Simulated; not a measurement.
# K2HfSe3: what a guessed cell relaxes into, part 4 of 4

Aim: relax a trial structure of K2HfSe3 and see where it ends.

DFT PBE, scalar-relativistic, plane waves, PAW.

### Step 5. Changing settings: ecutrho_ratio 6, dispersion d4, scf.algorithm direct_min

input.yaml reads:

```yaml
crystal:
  lattice:
    - [6.2996582814, 0.0, 0.0]
    - [-3.1498291407, 5.4556641068, 0.0]
    - [0.0, 0.0, 5.1255373026]
  atoms:
    - { symbol: K, position: [0.6666666667, 0.3333333333, 0.0] }
    - { symbol: K, position: [0.3333333333, 0.6666666667, 0.0] }
    - { symbol: Hf, position: [0.0, 0.0, 0.0] }
    - { symbol: Se, position: [0.0, 0.5, 0.5] }
    - { symbol: Se, position: [0.5, 0.0, 0.5] }
    - { symbol: Se, position: [0.5, 0.5, 0.5] }
basis:
  ecutwfc: 420
  ecutrho_ratio: 6
kpoints:
  mp_grid: { grid: [6, 6, 8] }
hamiltonian:
  xc: pbe
  dispersion: d4
scf:
  occupations: { method: gaussian, width: 0.1 }
  algorithm: direct_min
output:
  forces: true
  eigenvalues: true
  stress: true
```

On the command line:

```console
$ dft run input.yaml --threads 1 --pin off --max-ram 2560MiB --backend cpu --events-out ev --progress --plain --runs-dir out
```

Standard output, cut to the lines that bear on the results:

```text
Warning: RAYON_NUM_THREADS=1 ignored (pool sized by the plan → 1); use --threads N
[...]
Pseudopotentials: kind: paw
Pseudopotential: K, paw, valence charge 9, recommended cutoff 420 eV (normal), K.paw
Pseudopotential: Hf, paw, valence charge 26, recommended cutoff 420 eV (normal), Hf.paw
Pseudopotential: Se, paw, valence charge 16, recommended cutoff 420 eV (normal), Se.paw
Functional definition: PBE
[...]
Crystal: 6 atoms, lattice volume = 176.159 Å³
[...]
  atom   3  Hf     0.00000000     0.00000000     0.00000000
  atom   4  Se     0.00000000     0.00000000     0.00000000
  atom   5  Se    -0.00000000    -0.00000000     0.00000000
  atom   6  Se     0.00000000    -0.00000000     0.00000000
[...]
--- Stress (GPa, compression-positive) ---
       -0.999965       0.000000       0.000000
        0.000000      -0.999965       0.000000
        0.000000       0.000000      -1.003644
  P = ⅓ Tr σ = -1.0012 GPa (-10.012 kbar)
--- Band table (eV; the first three rows and the last of 35) ---
[...]
```

Run time: 2.1 min. Hardware: 1 thread of Arm Neoverse V1, shared host; peak memory 1.1 GiB.

```csv
run,ending,energy change,pressure (GPa),gap (eV),force (eV/Å),cycles,time
step 4,converged,0,0.0,0.00,0.00,-,1.8 min
variant,converged,-191.8 meV/atom (offset of the dispersion model),-1.0,0.00,0.00,7,2.1 min
```

Changing the numerical grids, dispersion term and solver moves the energy by -191.8 meV/atom, and the pressure goes from 0.0 to -1.0 GPa.

### Step 6. Results

The summary covers parts 1 to 4. Changes of volume or cell count from the first structure of part 1.

| quantity | value |
| --- | --- |
| symmetry at the end (tolerance 0.05 Å) | space group P6/mmm (No. 191) |
| conventional cell | a = 6.300 Å, b = 6.300 Å, c = 5.126 Å, α = 90.00°, β = 90.00°, γ = 120.00° |
| volume | 29.36 Å³/atom |
| energy over the elements | +0.45 eV/atom |
| gap on the mesh | none (metal) |

The space group P6/mmm (No. 191) is kept, and the volume per atom grows by 2.1 % from the first guess. With a positive formation energy it can't be a ground state. No finished test with a distortion of lower symmetry is shown, so the end may be a saddle point. The runs treat Hf without spin-orbit coupling.
